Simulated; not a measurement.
**Ca: a trial structure relaxed**

Aim: relax a trial structure of Ca and see where it ends.

Computed with an electronic-structure code (DFT PBE, scalar-relativistic, plane waves, PAW, unless a step's input says otherwise).

### 1 Starting point

Symmetry: P4/mbm, No. 127, tetragonal system. Conventional cell: a = 9.272 Å, b = 9.272 Å, c = 3.675 Å, α = 90.00°, β = 90.00°, γ = 90.00°. Around Ca (site symmetry 4/m) lie 6 Ca at 3.60 to 3.67 Å. Ca (site symmetry m2m) is surrounded by 5 Ca at 3.59 to 3.67 Å.

As a file:

```
CELL_PARAMETERS angstrom
9.27157 0.00000 0.00000
0.00000 9.27157 0.00000
0.00000 0.00000 3.67459
ATOMIC_POSITIONS crystal
Ca 0.50000 0.50000 0.00000
Ca 0.00000 0.00000 0.00000
Ca 0.86318 0.63682 0.00000
Ca 0.13682 0.36318 0.00000
Ca 0.63682 0.13682 0.00000
Ca 0.36318 0.86318 0.00000
```

A structure generator made this guess: 5-, 6-connected net of one element (P4/mbm, No. 127). Lengths come from tabulated atomic sizes and are only a guess.

### 2 The guess as it stands, on a coarse mesh

Contents of input.yaml:

```yaml
crystal:
  lattice:
    - [9.27156888, 0.0, 0.0]
    - [0.0, 9.27156888, 0.0]
    - [0.0, 0.0, 3.67458634]
  atoms:
    - { symbol: Ca, position: [0.5, 0.5, 0.0] }
    - { symbol: Ca, position: [0.0, 0.0, 0.0] }
    - { symbol: Ca, position: [0.86317998, 0.63682002, 0.0] }
    - { symbol: Ca, position: [0.13682002, 0.36317998, 0.0] }
    - { symbol: Ca, position: [0.63682002, 0.13682002, 0.0] }
    - { symbol: Ca, position: [0.36317998, 0.86317998, 0.0] }
basis:
  ecutwfc: 420
kpoints:
  mp_grid: { grid: [2, 2, 6] }
hamiltonian:
  xc: pbe
scf:
  occupations: { method: gaussian, width: 0.1 }
  lower_state_search: "off"
output:
  forces: true
  stress: true
  eigenvalues: true
```

Launch:

```bash
$ dft run input.yaml --threads 1 --pin off --max-ram 2560MiB --backend cpu --events-out ev --progress --plain --runs-dir out
```

Output, cut to the lines that bear on the results:

```text
[...]
SCF converged after 7 iterations
Free energy (F): -10897.778377 eV
[...]
E sigma→0 (E₀):  -10897.757329 eV
Entropy (-TS):   -0.042096 eV (-7.016 meV/atom)
Fermi energy:    3.483990 eV
[...]
--- Forces (eV/Å), atoms counted from 1 ---
  atom   1  Ca     0.00000000    -0.00000000    -0.00000000
  atom   2  Ca    -0.00000000    -0.00000000     0.00000000
  atom   3  Ca    -0.14177986     0.14177986     0.00000000
  atom   4  Ca     0.14177986    -0.14177986    -0.00000000
  atom   5  Ca     0.14177986     0.14177986     0.00000000
  atom   6  Ca    -0.14177986    -0.14177986    -0.00000000
[...]
--- Stress (GPa, compression-positive) ---
       -0.321167       0.000000      -0.000000
        0.000000      -0.321167       0.000000
       -0.000000       0.000000      -0.440013
  P = ⅓ Tr σ = -0.3608 GPa (-3.608 kbar)
--- Band table (eV; the first three rows and the last of 12) ---
[...]
```

It took 11 s on 1 thread of Intel Xeon Platinum 8259CL at 2.50GHz (Skylake/Cascade Lake), shared host; peak memory 0.52 GiB.

From the probe: pressure -0.4 GPa, largest force 0.20 eV/Å, gap on this mesh none (metal). The relaxation goes to the converged mesh at once.

[end of part 1 of 2]
